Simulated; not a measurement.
# ZrSi+ (sextet): one geometry, many settings at distance Zr1–Si2 = 2.522 Å

What do other methods and options give for ZrSi+ (sextet) at this geometry, and how long do they take?

The runs use an electronic-structure code, Gaussian basis; the settings change from run to run.

45 further runs of the same task are left out: 30 for a known fault of the program, 12 that didn't finish, 3 set aside as unsound or not needed.

### 1 What is computed

The geometry derives from a PBE0/def2-TZVP stationary point (not a proven minimum). One bond is set to the value named and the two fragments are kept rigid. No spin-orbit coupling is included. Elements past krypton take def2 core potentials.

2 atoms, charge 1, spin multiplicity 6.

Atoms are counted from 1 here; the program's logs count them from 0.

Bond lengths: Zr1–Si2 2.522 Å.

As a file:

```xyz
2
SiZr
Zr    0.0000    0.0000    0.0000
Si    0.0000    0.0000    2.5216
```

### 2 MP2 on ROHF/def2-SVP

Input file in.yaml:

```yaml
crystal:
  periodic: [false, false, false]
  atoms:
    - {symbol: Zr, position_ang: [0.000000, 0.000000, 0.000000]}
    - {symbol: Si, position_ang: [0.000000, 0.000000, 2.521600]}
basis:
  gaussian: {orbitals: def2-SVP}
total_charge: 1
magnetization: {spin_polarized: false, initial_magnetization: 5}
correlation: {method: mp2, electrons: outside_noble_gas}
```

Run with:

```console
$ dft run in.yaml --threads 1 --pin off --events-out ev --progress --plain --max-ram 2393MiB
```

The program printed:

```text
Functional definition: HF
  name "HF"
  cite "Fock, Z. Phys. 61, 126 (1930) doi:10.1007/BF01340294"
  parent pbe
  exchange = exact_x
  correlation = 0
496 factors; integrals over basis functions are off by at most 1.0e-3 eV
mean field evaluation 1: about -9115.6243 eV, gradient 1.1e1 eV
mean field evaluation 2: about -9115.6918 eV, gradient 1.1e1 eV
mean field evaluation 4: about -9116.5427 eV, gradient 1.8e0 eV
mean field evaluation 8: about -9116.6134 eV, gradient 4.8e-1 eV
mean field evaluation 16: about -9116.6293 eV, gradient 3.9e-6 eV
mean field evaluation 32: about -9115.6133 eV, gradient 8.9e0 eV
mean field evaluation 64: about -9115.8318 eV, gradient 1.5e-5 eV
mean field evaluation 96: about -9115.8616 eV, gradient 4.1e-1 eV
mean field evaluation 128: about -9112.2466 eV, gradient 1.4e1 eV
mean field evaluation 160: about -9114.5343 eV, gradient 5.6e0 eV
mean field evaluation 192: about -9115.9496 eV, gradient 1.3e-3 eV
mean field evaluation 224: about -9114.8116 eV, gradient 1.2e1 eV
mean field evaluation 256: about -9115.9496 eV, gradient 1.8e-6 eV
mean field -9116.62926475 eV, -335.0299460062 hartree, gradient 3.9e-6 eV, S^2 8.750000; 19 other end points of the search recorded, 0 dependent functions left out
mean field evaluation 288: about -9114.1341 eV, gradient 9.7e0 eV
mean field evaluation 320: about -9116.0668 eV, gradient 2.0e-4 eV
mean field evaluation 352: about -9116.0668 eV, gradient 2.1e-4 eV
mean field evaluation 384: about -9116.0667 eV, gradient 4.1e-2 eV
9 core orbitals not correlated: weight in the atoms' cores, before any rotation towards them, 0.998 or more for the frozen orbitals, at most 0.001 for the correlated occupied ones
reference -9116.62926475 eV, -335.0299460062 hartree; 6, 1 occupied and 34, 39 virtual orbitals, 496 factors
second order -2.26367512 eV of doubles, -0.01874960 eV of singles
Total energy: -9118.91168947 eV, -335.1138235676 hartree
```

Wall time 4.1 s (1 thread of Arm Neoverse V1, shared host).

### 3 BCCD on ROHF/def2-SVP

Changes to in.yaml since step 2:

```diff
@@ -9,2 +9,3 @@
 magnetization: {spin_polarized: false, initial_magnetization: 5}
-correlation: {method: mp2, electrons: outside_noble_gas}
+hamiltonian: {pseudopotentials: {relativity: none}}
+correlation: {method: bccd, electrons: valence}
```

Same command.

The program printed (excerpt; [...] marks lines left out):

```text
Functional definition: HF
  name "HF"
  cite "Fock, Z. Phys. 61, 126 (1930) doi:10.1007/BF01340294"
  parent pbe
[...]
496 factors; integrals over basis functions are off by at most 1.0e-3 eV
[...]
mean field -9116.62926475 eV, -335.0299460062 hartree, gradient 3.9e-6 eV, S^2 8.750000; 31 other end points of the search recorded, 0 dependent functions left out
[...]
determinant -9116.62926475 eV, -335.0299460062 hartree, with singles and doubles -9123.08913604 eV, -335.2673418974 hartree
determinant -9115.94962234 eV, -335.0049696085 hartree, with singles and doubles -9122.08769190 eV, -335.2305395042 hartree
determinant -9115.84182137 eV, -335.0010079957 hartree, with singles and doubles -9122.27101379 eV, -335.2372764594 hartree
determinant -9115.83177060 eV, -335.0006386370 hartree, with singles and doubles -9121.98620837 eV, -335.2268100531 hartree
[...]
determinant -9113.86529236 eV, -334.9283718943 hartree, with singles and doubles -9119.82279214 eV, -335.1473059731 hartree
determinant -9113.86363923 eV, -334.9283111430 hartree, with singles and doubles -9119.82157207 eV, -335.1472611365 hartree
determinant -9113.76953479 eV, -334.9248528687 hartree, with singles and doubles -9120.14038237 eV, -335.1589771989 hartree
determinant -9113.51137125 eV, -334.9153655337 hartree, with singles and doubles -9120.26108264 eV, -335.1634128521 hartree
5 core orbitals not correlated: weight in the atoms' cores, before any rotation towards them, 1.000 or more for the frozen orbitals, at most 0.000 for the correlated occupied ones
reference -9116.62926475 eV, -335.0299460062 hartree; 10, 5 occupied and 34, 39 virtual orbitals, 496 factors
second order -5.75764196 eV of doubles, -0.07732625 eV of singles
cycle   1  -6.43939756 eV  change    2.0e-2 eV  update   2.3e-2
[...]
cycle  11  -6.44451871 eV  change    1.6e-6 eV  update   1.2e-5
Total energy: -9123.07378345 eV, -335.2667777004 hartree
```

Wall time 19 s (1 thread of Arm Neoverse V1, shared host).

From the report: correlation -6.4445 eV; largest double amplitude 0.06.

### 4 CCSD on ROHF/def2-SVP

Changes to in.yaml since step 3:

```diff
@@ -9,3 +9,4 @@
 magnetization: {spin_polarized: false, initial_magnetization: 5}
-hamiltonian: {pseudopotentials: {relativity: none}}
-correlation: {method: bccd, electrons: valence}
+correlation: {method: ccsd, electrons: valence, diis_vectors: 12}
+accuracy: high
+scf: {lower_state_search: light}
```

Launched as before.

The program printed (excerpt; [...] marks lines left out):

```text
Functional definition: HF
  name "HF"
  cite "Fock, Z. Phys. 61, 126 (1930) doi:10.1007/BF01340294"
  parent pbe
[...]
890 factors; integrals over basis functions are off by at most 3.0e-9 eV
[...]
mean field -9116.62929182 eV, -335.0299470011 hartree, gradient 1.4e-8 eV, S^2 8.750000; 33 other end points of the search recorded, 0 dependent functions left out
[...]
determinant -9116.62929182 eV, -335.0299470011 hartree, with singles and doubles -9123.08915808 eV, -335.2673427076 hartree
determinant -9115.94964876 eV, -335.0049705793 hartree, with singles and doubles -9122.08771634 eV, -335.2305404022 hartree
determinant -9115.84186159 eV, -335.0010094740 hartree, with singles and doubles -9122.27104499 eV, -335.2372776058 hartree
determinant -9115.83180004 eV, -335.0006397187 hartree, with singles and doubles -9121.98623649 eV, -335.2268110867 hartree
[...]
determinant -9113.86365878 eV, -334.9283118614 hartree, with singles and doubles -9119.82159292 eV, -335.1472619027 hartree
determinant -9113.76957798 eV, -334.9248544560 hartree, with singles and doubles -9120.14042731 eV, -335.1589788506 hartree
determinant -9113.51139281 eV, -334.9153663260 hartree, with singles and doubles -9120.26110676 eV, -335.1634137385 hartree
determinant -9113.49197388 eV, -334.9146526932 hartree, with singles and doubles -9120.25215538 eV, -335.1630847812 hartree
5 core orbitals not correlated: weight in the atoms' cores, before any rotation towards them, 1.000 or more for the frozen orbitals, at most 0.000 for the correlated occupied ones
reference -9116.62929182 eV, -335.0299470011 hartree; 10, 5 occupied and 34, 39 virtual orbitals, 890 factors
second order -5.75763694 eV of doubles, -0.07732584 eV of singles
cycle   1  -6.46163580 eV  change   -1.8e-3 eV  update   3.7e-3
[...]
cycle  21  -6.46482619 eV  change  -3.8e-12 eV  update   1.3e-9
Total energy: -9123.09411801 eV, -335.2675249817 hartree
```

It took 30 s on 1 thread of Arm Neoverse V1, shared host.

From the report: correlation -6.4648 eV; T1 0.039; largest double amplitude 0.05.

### 5 CCSDT on UHF/def2-SVP

Input file in.yaml:

```yaml
crystal:
  periodic: [false, false, false]
  atoms:
    - {symbol: Zr, position_ang: [0.000000, 0.000000, 0.000000]}
    - {symbol: Si, position_ang: [0.000000, 0.000000, 2.521600]}
basis:
  gaussian: {orbitals: def2-SVP}
total_charge: 1
magnetization: {spin_polarized: true, initial_magnetization: 5}
correlation: {method: ccsdt, electrons: outside_noble_gas, diis_vectors: 2}
scf: {lower_state_search: off}
output: {forces: true}
```

The command is unchanged.

The program printed (excerpt; [...] marks lines left out):

```text
Functional definition: HF
  name "HF"
  cite "Fock, Z. Phys. 61, 126 (1930) doi:10.1007/BF01340294"
  parent pbe
[...]
803 factors; integrals over basis functions are off by at most 1.8e-7 eV
[...]
mean field -9116.73756520 eV, -335.0339259746 hartree, gradient 3.7e-6 eV, S^2 8.757639; 0 other end points of the search recorded, 0 dependent functions left out
9 core orbitals not correlated: weight in the atoms' cores, before any rotation towards them, 0.998 or more for the frozen orbitals, at most 0.001 for the correlated occupied ones
reference -9116.73756520 eV, -335.0339259746 hartree; 6, 1 occupied and 34, 39 virtual orbitals, 803 factors
second order -2.21430073 eV of doubles, -0.00000000 eV of singles
cycle   1  -2.58929059 eV  change   -3.7e-1 eV  update   8.8e-2
[...]
cycle  37  -3.00390284 eV  change   -4.2e-8 eV  update   3.1e-7
[...]
Total energy: -9119.74146804 eV, -335.1443173677 hartree
Atom 0 at     0.000000     0.000000     0.000000 Å, force     0.000000     0.000000    -0.405828 eV/Å
Atom 1 at     0.000000     0.000000     2.521600 Å, force    -0.000000     0.000000     0.405828 eV/Å
Dipole moment:     0.000000    -0.000000    -0.504008 e Å
Checks for a lower state left out: starts, cluster_reference, orbital_swaps, neighbouring_geometries, increment
```

It took 66 s on 1 thread of Arm Neoverse V1, shared host; peak memory 0.46 GiB.

From the report: ⟨S²⟩ of the determinant 8.758 (pure sextet: 8.75); correlation -3.0039 eV; T1 0.048; largest double amplitude 0.07.

### 6 BCCD/def2-SVP

Input file in.yaml:

```yaml
crystal:
  periodic: [false, false, false]
  atoms:
    - {symbol: Zr, position_ang: [0.000000, 0.000000, 0.000000]}
    - {symbol: Si, position_ang: [0.000000, 0.000000, 2.521600]}
basis:
  gaussian: {orbitals: def2-SVP}
total_charge: 1
magnetization: {spin_polarized: false, initial_magnetization: 5}
hamiltonian: {xc: {name: r2SCAN}}
correlation: {method: bccd, electrons: outside_noble_gas}
scf: {omitted_lower_state_checks: [cluster_reference]}
```

Launched as before.

The program printed (excerpt; [...] marks lines left out):

```text
Functional definition: r2SCAN
  name "r2SCAN"
  cite "Furness, Kaplan, Ning, Perdew & Sun, J. Phys. Chem. Lett. 11, 8208 (2020) doi:10.1021/acs.jpclett.0c02405"
  cite "Furness, Kaplan, Ning, Perdew & Sun, J. Phys. Chem. Lett. 11, 9248 (2020) doi:10.1021/acs.jpclett.0c03077"
  parent r2scan
[...]
496 factors; integrals over basis functions are off by at most 1.0e-3 eV
[...]
mean field -9143.40984471 eV, -336.0141141672 hartree, gradient 1.2e-6 eV, S^2 8.750000; 14 other end points of the search recorded, 0 dependent functions left out
9 core orbitals not correlated: weight in the atoms' cores, before any rotation towards them, 0.998 or more for the frozen orbitals, at most 0.002 for the correlated occupied ones
reference -9116.20679241 eV, -335.0144204342 hartree; 6, 1 occupied and 34, 39 virtual orbitals, 496 factors
second order -2.63431044 eV of doubles, -0.25177539 eV of singles
cycle   1  -3.06591440 eV  change   -2.0e-1 eV  update   8.7e-2
[...]
cycle  13  -3.21917347 eV  change    3.7e-6 eV  update   4.9e-6
Total energy: -9119.42596588 eV, -335.1327228773 hartree
Checks for a lower state left out: cluster_reference
```

Run time: 69 s. Hardware: 1 thread of Arm Neoverse V1, shared host.

From the report: correlation -3.2192 eV; largest double amplitude 0.06.

### 7 All runs side by side

| level | correlated | functions | energy (eV) | time |
| --- | --- | --- | --- | --- |
| MP2 on ROHF/def2-SVP | outside noble gas | 49 | -9118.9117 | 4.1 s |
| BCCD on ROHF/def2-SVP | valence | 49 | -9123.0738 | 19 s |
| CCSD on ROHF/def2-SVP | valence | 49 | -9123.0941 | 30 s |
| CCSDT on UHF/def2-SVP | outside noble gas | 49 | -9119.7415 | 66 s |
| BCCD/def2-SVP (on r2SCAN orbitals) | outside noble gas | 49 | -9119.4260 | 69 s |

### 8 Summary of results

| quantity | value |
| --- | --- |
| runs | 5 |
| quickest | MP2 on ROHF/def2-SVP, 4.1 s |
| slowest | BCCD/def2-SVP (on r2SCAN orbitals), 69 s |

In words: Total energies in different bases, with other cores or another treatment of relativity can't be set against each other. BCCD/def2-SVP (on r2SCAN orbitals) took 17 times as long as MP2 on ROHF/def2-SVP; the jobs differ in more than the method.
